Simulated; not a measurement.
# The vanadium atom (quartet): density functionals in def2-QZVPP

What do functionals of several rungs give for the vanadium atom (quartet)?

Computed with an electronic-structure code, Gaussian basis. Level: def2-QZVPP, all electrons in the functionals, frozen cores in the correlation of double hybrids and RPA.

Plan: SPW92, PBE, BLYP, revPBE, r2SCAN, B97M-V, PBE0, B3LYP, r2SCANh, r2SCAN0, BHLYP, CAM-B3LYP, wB97X-V, wB97M-V, HSE06, B2PLYP, PBE-QIDH.

## (1) The atom

A free atom, in its lowest state of this spin that the program finds.

1 atom, charge 0, spin multiplicity 4.

No dispersion term is added; B97M-V, wB97X-V, wB97M-V hold VV10 nonlocal correlation. B3LYP takes the VWN-RPA correlation. HSE06 is the plane-wave form.

## (2) SPW92 (unrestricted)

in.yaml reads:

```yaml
crystal:
  periodic: [false, false, false]
  atoms:
    - {symbol: V, position_ang: [0.000000, 0.000000, 0.000000]}
basis:
  gaussian: {orbitals: "def2-QZVPP.json"}
magnetization: {spin_polarized: true, initial_magnetization: 3}
hamiltonian: {xc: {name: SPW92}}
```

Command:

```bash
dft run in.yaml --threads 1 --pin off --events-out ev --progress --plain --max-ram 2611MiB
```

Log:

```text
Functional definition: SPW92
  name "SPW92"
  cite "Dirac, Proc. Camb. Phil. Soc. 26, 376 (1930) doi:10.1017/S0305004100016108"
  cite "Slater, Phys. Rev. 81, 385 (1951) doi:10.1103/PhysRev.81.385"
  cite "Perdew & Wang, Phys. Rev. B 45, 13244 (1992) doi:10.1103/PhysRevB.45.13244"
  exchange = slater_x
  correlation = pw_c
500 factors; their error is unknown
mean field evaluation 1: about -25606.1982 eV, gradient 7.0e1 eV
mean field evaluation 2: about -25499.3036 eV, gradient 1.5e2 eV
mean field evaluation 4: about -25624.0201 eV, gradient 2.1e1 eV
mean field evaluation 8: about -25625.2697 eV, gradient 1.3e1 eV
mean field evaluation 16: about -25626.0823 eV, gradient 6.6e-2 eV
mean field evaluation 32: about -25625.5316 eV, gradient 9.8e0 eV
mean field evaluation 64: about -25626.0824 eV, gradient 6.8e-4 eV
mean field evaluation 96: about -25626.0816 eV, gradient 1.2e-1 eV
mean field evaluation 128: about -25626.0824 eV, gradient 7.3e-4 eV
mean field evaluation 160: about -25626.0690 eV, gradient 6.1e-1 eV
mean field evaluation 192: about -25624.7879 eV, gradient 2.4e0 eV
mean field evaluation 224: about -25625.9472 eV, gradient 3.0e0 eV
mean field evaluation 256: about -25626.0822 eV, gradient 2.1e-2 eV
mean field -25626.08235380 eV, -941.7411565198 hartree, gradient 1.7e-6 eV, S^2 4.344607; 7 other end points of the search recorded, 0 dependent functions left out
reference -25626.08238150 eV, -941.7411575377 hartree; 13, 10 occupied and 80, 83 virtual orbitals, 500 factors
Total energy: -25626.08238150 eV, -941.7411575377 hartree
```

Wall time 15 s (1 thread of Intel Xeon, shared host).

From the report: ⟨S²⟩ of the determinant 4.345 (pure quartet: 3.75). The determinant is far from a pure spin state, so its energy mixes those of several spin states (harmless only where they are near-degenerate, as at dissociation).

## (3) PBE (unrestricted)

Edit in.yaml of step 2 so:

```diff
@@ -7,2 +7,3 @@
 magnetization: {spin_polarized: true, initial_magnetization: 3}
-hamiltonian: {xc: {name: SPW92}}
+hamiltonian: {xc: {name: PBE}}
+output: {orbitals: {seedname: orbitals}}
```

The command is unchanged.

Log, shortened:

```text
Functional definition: PBE
  name "PBE"
  cite "Perdew, Burke & Ernzerhof, Phys. Rev. Lett. 77, 3865 (1996) doi:10.1103/PhysRevLett.77.3865"
  parent pbe
[...]
500 factors; their error is unknown
[...]
mean field -25678.57313335 eV, -943.6701570887 hartree, gradient 2.2e-6 eV, S^2 4.340897; 4 other end points of the search recorded, 0 dependent functions left out
reference -25678.57316312 eV, -943.6701581825 hartree; 13, 10 occupied and 80, 83 virtual orbitals, 500 factors
Total energy: -25678.57316312 eV, -943.6701581825 hartree
```

Wall time 19 s (1 thread of Intel Xeon, shared host).

From the report: ⟨S²⟩ of the determinant 4.341 (pure quartet: 3.75). The determinant is far from a pure spin state, so its energy mixes those of several spin states (harmless only where they are near-degenerate, as at dissociation).

## (4) BLYP (unrestricted)

Edit in.yaml of step 3 so:

```diff
@@ -7,3 +7,2 @@
 magnetization: {spin_polarized: true, initial_magnetization: 3}
-hamiltonian: {xc: {name: PBE}}
-output: {orbitals: {seedname: orbitals}}
+hamiltonian: {xc: {name: BLYP}}
```

Same command.

Log, shortened:

```text
Functional definition: BLYP
  name "BLYP"
  cite "Becke, Phys. Rev. A 38, 3098 (1988) doi:10.1103/PhysRevA.38.3098"
  cite "Lee, Yang & Parr, Phys. Rev. B 37, 785 (1988) doi:10.1103/PhysRevB.37.785"
[...]
500 factors; their error is unknown
[...]
mean field -25686.02032966 eV, -943.9438365050 hartree, gradient 3.5e-6 eV, S^2 4.252135; 14 other end points of the search recorded, 0 dependent functions left out
reference -25686.02052488 eV, -943.9438436793 hartree; 13, 10 occupied and 80, 83 virtual orbitals, 500 factors
Total energy: -25686.02052488 eV, -943.9438436793 hartree
```

It took 38 s on 1 thread of Intel Xeon, shared host.

From the report: ⟨S²⟩ of the determinant 4.252 (pure quartet: 3.75). The determinant is far from a pure spin state, so its energy mixes those of several spin states (harmless only where they are near-degenerate, as at dissociation).

## (5) revPBE (unrestricted)

Edit in.yaml of step 4 so:

```diff
@@ -7,2 +7,2 @@
 magnetization: {spin_polarized: true, initial_magnetization: 3}
-hamiltonian: {xc: {name: BLYP}}
+hamiltonian: {xc: {name: revPBE}}
```

The command is unchanged.

Log, shortened:

```text
Functional definition: revPBE
  name "revPBE"
  cite "Zhang & Yang, Phys. Rev. Lett. 80, 890 (1998) doi:10.1103/PhysRevLett.80.890"
  cite "Perdew, Burke & Ernzerhof, Phys. Rev. Lett. 77, 3865 (1996) doi:10.1103/PhysRevLett.77.3865"
[...]
500 factors; their error is unknown
[...]
mean field -25682.20560584 eV, -943.8036479904 hartree, gradient 8.6e-6 eV, S^2 4.367407; 4 other end points of the search recorded, 0 dependent functions left out
reference -25682.20564240 eV, -943.8036493341 hartree; 13, 10 occupied and 80, 83 virtual orbitals, 500 factors
Total energy: -25682.20564240 eV, -943.8036493341 hartree
```

Wall time 20 s (1 thread of Intel Xeon, shared host).

From the report: ⟨S²⟩ of the determinant 4.367 (pure quartet: 3.75). The determinant is far from a pure spin state, so its energy mixes those of several spin states (harmless only where they are near-degenerate, as at dissociation).

## (6) r2SCAN (unrestricted)

Edit in.yaml of step 5 so:

```diff
@@ -7,2 +7,2 @@
 magnetization: {spin_polarized: true, initial_magnetization: 3}
-hamiltonian: {xc: {name: revPBE}}
+hamiltonian: {xc: {name: r2SCAN}}
```

The command is unchanged.

Log, shortened:

```text
Functional definition: r2SCAN
  name "r2SCAN"
  cite "Furness, Kaplan, Ning, Perdew & Sun, J. Phys. Chem. Lett. 11, 8208 (2020) doi:10.1021/acs.jpclett.0c02405"
  cite "Furness, Kaplan, Ning, Perdew & Sun, J. Phys. Chem. Lett. 11, 9248 (2020) doi:10.1021/acs.jpclett.0c03077"
  parent r2scan
[...]
500 factors; their error is unknown
[...]
mean field -25684.14367211 eV, -943.8748706121 hartree, gradient 1.1e-5 eV, S^2 4.292447; 1 other end points of the search recorded, 0 dependent functions left out
reference -25684.14369977 eV, -943.8748716285 hartree; 13, 10 occupied and 80, 83 virtual orbitals, 500 factors
Total energy: -25684.14369977 eV, -943.8748716285 hartree
```

It took 27 s on 1 thread of Intel Xeon, shared host.

From the report: ⟨S²⟩ of the determinant 4.292 (pure quartet: 3.75). The determinant is far from a pure spin state, so its energy mixes those of several spin states (harmless only where they are near-degenerate, as at dissociation).

## (7) B97M-V (unrestricted)

Edit in.yaml of step 6 so:

```diff
@@ -7,2 +7,2 @@
 magnetization: {spin_polarized: true, initial_magnetization: 3}
-hamiltonian: {xc: {name: r2SCAN}}
+hamiltonian: {xc: {name: B97M-V}}
```

Same command.

Log, shortened:

```text
Functional definition: B97M-V
  name "B97M-V"
  cite "Mardirossian & Head-Gordon, J. Chem. Phys. 142, 074111 (2015) doi:10.1063/1.4907719"
  cite "Becke, J. Chem. Phys. 107, 8554 (1997) doi:10.1063/1.475007"
  cite "Vydrov & Van Voorhis, J. Chem. Phys. 133, 244103 (2010) doi:10.1063/1.3521275"
  # Of w^i u^j: cxij and so on, Table III.
[...]
  gx(w, u) = cx00 + cx01*u + cx02*u^2 + (cx10 + cx11*u)*w
  gss(w, u) = css00 + css02*u^2 + css10*w + (css32*w^3 + css42*w^4)*u^2
  gos(w, u) = cos00 + cos01*u + cos03*u^3 + cos10*w + cos32*w^3*u^2
[...]
      + integral(e_c_pw_mod_opposite_spin*gos(b97_w_opposite, b97_u_opposite)) + vv10(b, c)
500 factors; their error is unknown
[...]
mean field -25678.68536465 eV, -943.6742815128 hartree, gradient 5.8e-6 eV, S^2 3.975492; 7 other end points of the search recorded, 0 dependent functions left out
reference -25678.68540856 eV, -943.6742831263 hartree; 13, 10 occupied and 80, 83 virtual orbitals, 500 factors
Total energy: -25678.68540856 eV, -943.6742831263 hartree
```

It took 41 s on 1 thread of Intel Xeon, shared host; peak memory 0.27 GiB.

From the report: ⟨S²⟩ of the determinant 3.975 (pure quartet: 3.75).

## (8) PBE0 (unrestricted)

Edit in.yaml of step 7 so:

```diff
@@ -7,2 +7,3 @@
 magnetization: {spin_polarized: true, initial_magnetization: 3}
-hamiltonian: {xc: {name: B97M-V}}
+hamiltonian: {xc: {name: PBE0}}
+output: {orbitals: {seedname: orbitals}}
```

Same command.

Log, shortened:

```text
Functional definition: PBE0
  name "PBE0"
  cite "Adamo & Barone, J. Chem. Phys. 110, 6158 (1999) doi:10.1063/1.478522"
  cite "Perdew, Burke & Ernzerhof, Phys. Rev. Lett. 77, 3865 (1996) doi:10.1103/PhysRevLett.77.3865"
  parent pbe
[...]
606 factors; their error is unknown
[...]
mean field -25679.37826260 eV, -943.6997450429 hartree, gradient 1.4e-6 eV, S^2 4.067603; 25 other end points of the search recorded, 0 dependent functions left out
reference -25679.37828497 eV, -943.6997458647 hartree; 13, 10 occupied and 80, 83 virtual orbitals, 606 factors
Total energy: -25679.37828497 eV, -943.6997458647 hartree
```

It took 47 s on 1 thread of Intel Xeon, shared host.

From the report: ⟨S²⟩ of the determinant 4.068 (pure quartet: 3.75).

## (9) B3LYP (unrestricted)

Edit in.yaml of step 8 so:

```diff
@@ -7,3 +7,2 @@
 magnetization: {spin_polarized: true, initial_magnetization: 3}
-hamiltonian: {xc: {name: PBE0}}
-output: {orbitals: {seedname: orbitals}}
+hamiltonian: {xc: {name: B3LYP}}
```

The command is unchanged.

Log, shortened:

```text
Functional definition: B3LYP
  name "B3LYP"
  cite "Stephens, Devlin, Chabalowski & Frisch, J. Phys. Chem. 98, 11623 (1994) doi:10.1021/j100096a001"
  cite "Becke, Phys. Rev. A 38, 3098 (1988) doi:10.1103/PhysRevA.38.3098"
  cite "Lee, Yang & Parr, Phys. Rev. B 37, 785 (1988) doi:10.1103/PhysRevB.37.785"
  cite "Vosko, Wilk & Nusair, Can. J. Phys. 58, 1200 (1980) doi:10.1139/p80-159"
[...]
591 factors; their error is unknown
[...]
mean field -25685.73932355 eV, -943.9335097211 hartree, gradient 9.6e-7 eV, S^2 4.010805; 16 other end points of the search recorded, 0 dependent functions left out
reference -25685.73947132 eV, -943.9335151513 hartree; 13, 10 occupied and 80, 83 virtual orbitals, 591 factors
Total energy: -25685.73947132 eV, -943.9335151513 hartree
```

Run time: 61 s. Hardware: 1 thread of Intel Xeon, shared host.

From the report: ⟨S²⟩ of the determinant 4.011 (pure quartet: 3.75).

## (10) r2SCANh (unrestricted)

Edit in.yaml of step 9 so:

```diff
@@ -7,2 +7,2 @@
 magnetization: {spin_polarized: true, initial_magnetization: 3}
-hamiltonian: {xc: {name: B3LYP}}
+hamiltonian: {xc: {name: r2SCANh}}
```

Launched as before.

Log, shortened:

```text
Functional definition: r2SCANh
  name "r2SCANh"
  cite "Bursch, Neugebauer, Ehlert & Grimme, J. Chem. Phys. 156, 134105 (2022) doi:10.1063/5.0086040"
  cite "Furness, Kaplan, Ning, Perdew & Sun, J. Phys. Chem. Lett. 11, 8208 (2020) doi:10.1021/acs.jpclett.0c02405"
  cite "Furness, Kaplan, Ning, Perdew & Sun, J. Phys. Chem. Lett. 11, 9248 (2020) doi:10.1021/acs.jpclett.0c03077"
  parent r2scan
[...]
514 factors; their error is unknown
[...]
mean field -25683.95815611 eV, -943.8680530249 hartree, gradient 8.2e-6 eV, S^2 4.174363; 10 other end points of the search recorded, 0 dependent functions left out
reference -25683.95818081 eV, -943.8680539327 hartree; 13, 10 occupied and 80, 83 virtual orbitals, 514 factors
Total energy: -25683.95818081 eV, -943.8680539327 hartree
```

Run time: 95 s. Hardware: 1 thread of Intel Xeon, shared host; peak memory 0.26 GiB.

From the report: ⟨S²⟩ of the determinant 4.174 (pure quartet: 3.75).

(Continued in part 2 of 2.)
